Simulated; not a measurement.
**AsH₃+ (doublet): correlated methods under varied settings at scale of all distances = 1.000**

Aim: run AsH₃+ (doublet) at one geometry under a spread of methods and options, and see what each costs and gives.

Method: the settings change from run to run; program: unnamed code, Gaussian basis.

30 further runs of the same task are left out: 1 for a known fault of the program, 28 that didn't finish, 1 set aside as unsound or not needed.

## 1. What is computed

The geometry derives from a PBE0/def2-TZVP stationary point (not a proven minimum). All distances are scaled together. No spin-orbit coupling is included. The filled d shell of As may be among the frozen orbitals whatever the setting's name suggests; the logs give the count.

4 atoms, charge 1, spin multiplicity 2.

Atoms are counted from 1 here; the program's logs count them from 0.

Bond lengths: As1–H2 1.497 Å, As1–H3 1.497 Å, As1–H4 1.497 Å. Angles: H2–As1–H3 112.5°, H2–As1–H4 112.5°, H3–As1–H4 112.5°.

Coordinates:

```
As    0.0001    0.0000   -0.0162
H     1.4362    0.0138    0.4059
H    -0.7317    1.2385    0.3977
H    -0.7085   -1.2513    0.3998
```

## 2. CCSD on UHF/aug-cc-pVDZ

Input file in.yaml:

```yaml
crystal:
  periodic: [false, false, false]
  atoms:
    - {symbol: As, position_ang: [0.000054, -0.000013, -0.016190]}
    - {symbol: H, position_ang: [1.436166, 0.013750, 0.405932]}
    - {symbol: H, position_ang: [-0.731713, 1.238539, 0.397694]}
    - {symbol: H, position_ang: [-0.708471, -1.251307, 0.399802]}
basis:
  gaussian: {orbitals: aug-cc-pVDZ}
total_charge: 1
magnetization: {spin_polarized: true, initial_magnetization: 1}
correlation: {method: ccsd, electrons: valence}
scf: {lower_state_search: off}
```

Command:

```console
> dft run in.yaml --threads 1 --pin off --events-out ev --progress --plain --max-ram 2393MiB
```

Output:

```text
Functional definition: HF
  name "HF"
  cite "Fock, Z. Phys. 61, 126 (1930) doi:10.1007/BF01340294"
  parent pbe
  exchange = exact_x
  correlation = 0
these checks for a lower state are left out or cut short: stability, starts, cluster_reference, orbital_swaps, neighbouring_geometries, increment
675 factors; integrals over basis functions are off by at most 8.8e-4 eV
mean field evaluation 1: about -60832.8299 eV, gradient 7.4e0 eV
mean field evaluation 2: about -60832.8296 eV, gradient 7.4e0 eV
mean field evaluation 4: about -60833.4161 eV, gradient 7.4e-1 eV
mean field evaluation 8: about -60833.4255 eV, gradient 1.2e-3 eV
mean field -60833.42547042 eV, -2235.5871516612 hartree, gradient 1.5e-6 eV, S^2 0.755877; 0 other end points of the search recorded, 0 dependent functions left out
9 core orbitals not correlated: weight in the atoms' cores, before any rotation towards them, 1.000 or more for the frozen orbitals, at most 0.000 for the correlated occupied ones
reference -60833.42547042 eV, -2235.5871516612 hartree; 9, 8 occupied and 45, 46 virtual orbitals, 675 factors
second order -3.27968504 eV of doubles, -0.00000000 eV of singles
cycle   1  -3.75258762 eV  change   -4.7e-1 eV  update   5.3e-2
cycle   2  -3.94953279 eV  change   -2.0e-1 eV  update   1.9e-2
cycle   3  -3.95914100 eV  change   -9.6e-3 eV  update   5.1e-3
cycle   4  -3.95991518 eV  change   -7.7e-4 eV  update   1.9e-3
cycle   5  -3.95978313 eV  change    1.3e-4 eV  update   7.1e-4
cycle   6  -3.95979542 eV  change   -1.2e-5 eV  update   2.2e-4
cycle   7  -3.95986436 eV  change   -6.9e-5 eV  update   7.1e-5
cycle   8  -3.95987280 eV  change   -8.4e-6 eV  update   2.5e-5
cycle   9  -3.95986650 eV  change    6.3e-6 eV  update   6.9e-6
Total energy: -60837.38533692 eV, -2235.7326740710 hartree
Checks for a lower state left out: stability, starts, cluster_reference, orbital_swaps, neighbouring_geometries, increment
```

Run time: 7 s. Hardware: 1 thread of Intel Xeon at 2.50GHz, shared host.

From the report: ⟨S²⟩ of the determinant 0.756 (pure doublet: 0.75); correlation -3.9599 eV; T1 0.008; largest double amplitude 0.03.

## 3. CISDT/6-31G

Input file in.yaml:

```yaml
crystal:
  periodic: [false, false, false]
  atoms:
    - {symbol: As, position_ang: [0.000054, -0.000013, -0.016190]}
    - {symbol: H, position_ang: [1.436166, 0.013750, 0.405932]}
    - {symbol: H, position_ang: [-0.731713, 1.238539, 0.397694]}
    - {symbol: H, position_ang: [-0.708471, -1.251307, 0.399802]}
basis:
  gaussian: {orbitals: 6-31G}
total_charge: 1
magnetization: {spin_polarized: false, initial_magnetization: 1}
correlation: {active_space: {ras: {orbitals: [3, 1, 17], electrons: 7, max_holes: 3, max_particles: 3}, fixed_orbitals: true}}
```

Launched as before.

Output:

```text
Functional definition: HF
  name "HF"
  cite "Fock, Z. Phys. 61, 126 (1930) doi:10.1007/BF01340294"
  parent pbe
  exchange = exact_x
  correlation = 0
346 factors; integrals over basis functions are off by at most 4.2e-4 eV
mean field evaluation 1: about -60823.7069 eV, gradient 8.1e0 eV
mean field evaluation 2: about -60823.7476 eV, gradient 8.2e0 eV
mean field evaluation 4: about -60824.0458 eV, gradient 1.0e0 eV
mean field evaluation 8: about -60824.0475 eV, gradient 1.6e-4 eV
mean field -60824.04753510 eV, -2235.2425188949 hartree, gradient 1.2e-6 eV, S^2 0.750000; 0 other end points of the search recorded, 0 dependent functions left out
reference -60824.04753510 eV, -2235.2425188949 hartree; 18, 17 occupied and 17, 18 virtual orbitals, 346 factors
state -60826.03912230 eV, -2235.3157083742 hartree
Total energy: -60826.03912230 eV, -2235.3157083742 hartree
```

It took 2.9 s on 1 thread of Intel Xeon at 2.50GHz, shared host.

From the report: 56,336 determinants.

## 4. CCSD(T)/cc-pVDZ

in.yaml: that of step 3 with these lines changed.

```diff
@@ -8,5 +8,8 @@
 basis:
-  gaussian: {orbitals: 6-31G}
+  gaussian: {orbitals: cc-pVDZ}
 total_charge: 1
 magnetization: {spin_polarized: false, initial_magnetization: 1}
-correlation: {active_space: {ras: {orbitals: [3, 1, 17], electrons: 7, max_holes: 3, max_particles: 3}, fixed_orbitals: true}}
+hamiltonian: {xc: {name: PBE}}
+correlation: {method: ccsd_t, electrons: outside_noble_gas, diis_vectors: 12}
+accuracy: high
+output: {forces: true}
```

Launched as before.

Output, shortened:

```text
Functional definition: PBE
  name "PBE"
  cite "Perdew, Burke & Ernzerhof, Phys. Rev. Lett. 77, 3865 (1996) doi:10.1103/PhysRevLett.77.3865"
  parent pbe
[...]
874 factors; integrals over basis functions are off by at most 4.5e-9 eV
[...]
mean field -60869.92478847 eV, -2236.9284768592 hartree, gradient 6.1e-9 eV, S^2 0.750000; 0 other end points of the search recorded, 0 dependent functions left out
14 core orbitals not correlated: weight in the atoms' cores, before any rotation towards them, 0.999 or more for the frozen orbitals, at most 0.000 for the correlated occupied ones
reference -60832.83343677 eV, -2235.5653948258 hartree; 4, 3 occupied and 24, 25 virtual orbitals, 874 factors
second order -2.77605160 eV of doubles, -0.22901958 eV of singles
cycle   1  -3.45776327 eV  change   -4.5e-1 eV  update   4.5e-2
[...]
cycle  20  -3.61780729 eV  change  -1.4e-10 eV  update  7.3e-10
perturbative correction -0.07152515 eV, -0.0026285007 hartree
[...]
Total energy: -60836.52276921 eV, -2235.7009752922 hartree
Atom 0 at     0.000054    -0.000013    -0.016190 Å, force     0.000185    -0.000044    -0.054385 eV/Å
Atom 1 at     1.436166     0.013750     0.405932 Å, force     0.051938     0.000500     0.018301 eV/Å
Atom 2 at    -0.731713     1.238539     0.397694 Å, force    -0.026482     0.044805     0.018004 eV/Å
Atom 3 at    -0.708471    -1.251307     0.399802 Å, force    -0.025641    -0.045261     0.018080 eV/Å
Dipole moment:    -0.000334     0.000081     0.099874 e Å
```

Run time: 20 s. Hardware: 1 thread of Intel Xeon at 2.50GHz, shared host.

From the report: correlation -3.6893 eV; T1 0.024; largest double amplitude 0.04. The orbitals are Kohn-Sham ones, so correlation energy and T1 don't compare with those on Hartree-Fock orbitals.

## 5. BCCD(T) on UHF/def2-mTZVP

Input file in.yaml:

```yaml
crystal:
  periodic: [false, false, false]
  atoms:
    - {symbol: As, position_ang: [0.000054, -0.000013, -0.016190]}
    - {symbol: H, position_ang: [1.436166, 0.013750, 0.405932]}
    - {symbol: H, position_ang: [-0.731713, 1.238539, 0.397694]}
    - {symbol: H, position_ang: [-0.708471, -1.251307, 0.399802]}
basis:
  gaussian: {orbitals: def2-mTZVP, point_charges: [{charge: 0.50, position_ang: [5.765, 0.395, 0.971]}]}
total_charge: 1
magnetization: {spin_polarized: true, initial_magnetization: 1}
correlation: {method: bccd_t, electrons: outside_noble_gas}
scf: {omitted_lower_state_checks: [cluster_reference]}
output: {forces: true}
```

Same command.

Output, shortened:

```text
Functional definition: HF
  name "HF"
  cite "Fock, Z. Phys. 61, 126 (1930) doi:10.1007/BF01340294"
  parent pbe
[...]
484 factors; integrals over basis functions are off by at most 5.4e-4 eV
[...]
mean field -60832.67990053 eV, -2235.5597524730 hartree, gradient 9.1e-7 eV, S^2 0.755240; 0 other end points of the search recorded, 0 dependent functions left out
14 core orbitals not correlated: weight in the atoms' cores, before any rotation towards them, 1.000 or more for the frozen orbitals, at most 0.000 for the correlated occupied ones
reference -60832.67990053 eV, -2235.5597524730 hartree; 4, 3 occupied and 27, 28 virtual orbitals, 484 factors
second order -2.26895184 eV of doubles, -0.00000000 eV of singles
cycle   1  -2.70561317 eV  change   -4.4e-1 eV  update   5.3e-2
[...]
cycle  10  -2.89479331 eV  change   -1.9e-6 eV  update   1.7e-6
perturbative correction -0.06696654 eV, -0.0024609748 hartree
[...]
Total energy: -60835.64166038 eV, -2235.6685951399 hartree
Atom 0 at     0.000054    -0.000013    -0.016190 Å, force    -0.168130    -0.010512    -0.220249 eV/Å
Atom 1 at     1.436166     0.013750     0.405932 Å, force     0.128273    -0.001940     0.066337 eV/Å
Atom 2 at    -0.731713     1.238539     0.397694 Å, force    -0.088358     0.193252     0.060845 eV/Å
Atom 3 at    -0.708471    -1.251307     0.399802 Å, force    -0.084055    -0.195855     0.061035 eV/Å
Dipole moment:    -0.055110    -0.002757     0.097046 e Å
Checks for a lower state left out: cluster_reference
```

Run time: 8 s. Hardware: 1 thread of Intel Xeon at 2.50GHz, shared host.

From the report: ⟨S²⟩ of the determinant 0.755 (pure doublet: 0.75); correlation -2.9618 eV; largest double amplitude 0.04.

## 6. CCSD(T) on ROHF/def2-mTZVP

Input file in.yaml:

```yaml
crystal:
  periodic: [false, false, false]
  atoms:
    - {symbol: As, position_ang: [0.000054, -0.000013, -0.016190]}
    - {symbol: H, position_ang: [1.436166, 0.013750, 0.405932]}
    - {symbol: H, position_ang: [-0.731713, 1.238539, 0.397694]}
    - {symbol: H, position_ang: [-0.708471, -1.251307, 0.399802]}
basis:
  gaussian: {orbitals: def2-mTZVP}
total_charge: 1
magnetization: {spin_polarized: false, initial_magnetization: 1}
correlation: {method: ccsd_t, electrons: all, diis_vectors: 1}
accuracy: high
output: {forces: true}
```

The command is unchanged.

Output, shortened:

```text
Functional definition: HF
  name "HF"
  cite "Fock, Z. Phys. 61, 126 (1930) doi:10.1007/BF01340294"
  parent pbe
[...]
762 factors; integrals over basis functions are off by at most 4.5e-9 eV
[...]
mean field -60833.86235365 eV, -2235.6032068239 hartree, gradient 3.3e-8 eV, S^2 0.750000; 0 other end points of the search recorded, 0 dependent functions left out
[...]
reference -60833.86235365 eV, -2235.6032068239 hartree; 18, 17 occupied and 27, 28 virtual orbitals, 762 factors
second order -8.02316579 eV of doubles, -0.03827633 eV of singles
cycle   1  -7.74479602 eV  change    3.2e-1 eV  update   6.8e-2
[...]
cycle  27  -8.14126216 eV  change    1.3e-9 eV  update   3.5e-9
perturbative correction -0.21202615 eV, -0.0077918172 hartree
[...]
Total energy: -60842.21564196 eV, -2235.9101845070 hartree
Atom 0 at     0.000054    -0.000013    -0.016190 Å, force     0.000394    -0.000095    -0.117120 eV/Å
Atom 1 at     1.436166     0.013750     0.405932 Å, force     0.143059     0.001369     0.039517 eV/Å
Atom 2 at    -0.731713     1.238539     0.397694 Å, force    -0.072884     0.123370     0.038697 eV/Å
Atom 3 at    -0.708471    -1.251307     0.399802 Å, force    -0.070569    -0.124643     0.038907 eV/Å
Dipole moment:    -0.000358     0.000087     0.107124 e Å
```

Run time: 2 min. Hardware: 1 thread of Intel Xeon at 2.50GHz, shared host; peak memory 0.37 GiB.

From the report: correlation -8.3533 eV; T1 0.009; largest double amplitude 0.04.

## 7. The runs in one table

Where basis and cores are those of an earlier FCI/6-31G run (-60826.0908 eV), and the state is the same kind, the miss against it is given.

| level | correlated | functions | energy (eV) | from FCI (meV) | time |
| --- | --- | --- | --- | --- | --- |
| CCSD on UHF/aug-cc-pVDZ | valence | 63 | -60837.3853 |  | 7 s |
| CISDT/6-31G | outside noble gas | 35 | -60826.0391 | 51.7 | 2.9 s |
| CCSD(T)/cc-pVDZ (on PBE orbitals) | outside noble gas | 42 | -60836.5228 |  | 20 s |
| BCCD(T) on UHF/def2-mTZVP (beside a point charge) | outside noble gas | 45 | -60835.6417 |  | 8 s |
| CCSD(T) on ROHF/def2-mTZVP | all | 45 | -60842.2156 |  | 2 min |

## 8. What came out

| quantity | value |
| --- | --- |
| runs | 5 |
| quickest | CISDT/6-31G, 2.9 s |
| slowest | CCSD(T) on ROHF/def2-mTZVP, 2 min |

Total energies in different bases, with other cores or another treatment of relativity can't be set against each other. CCSD(T) on ROHF/def2-mTZVP took 41 times as long as CISDT/6-31G; the jobs differ in more than the method.
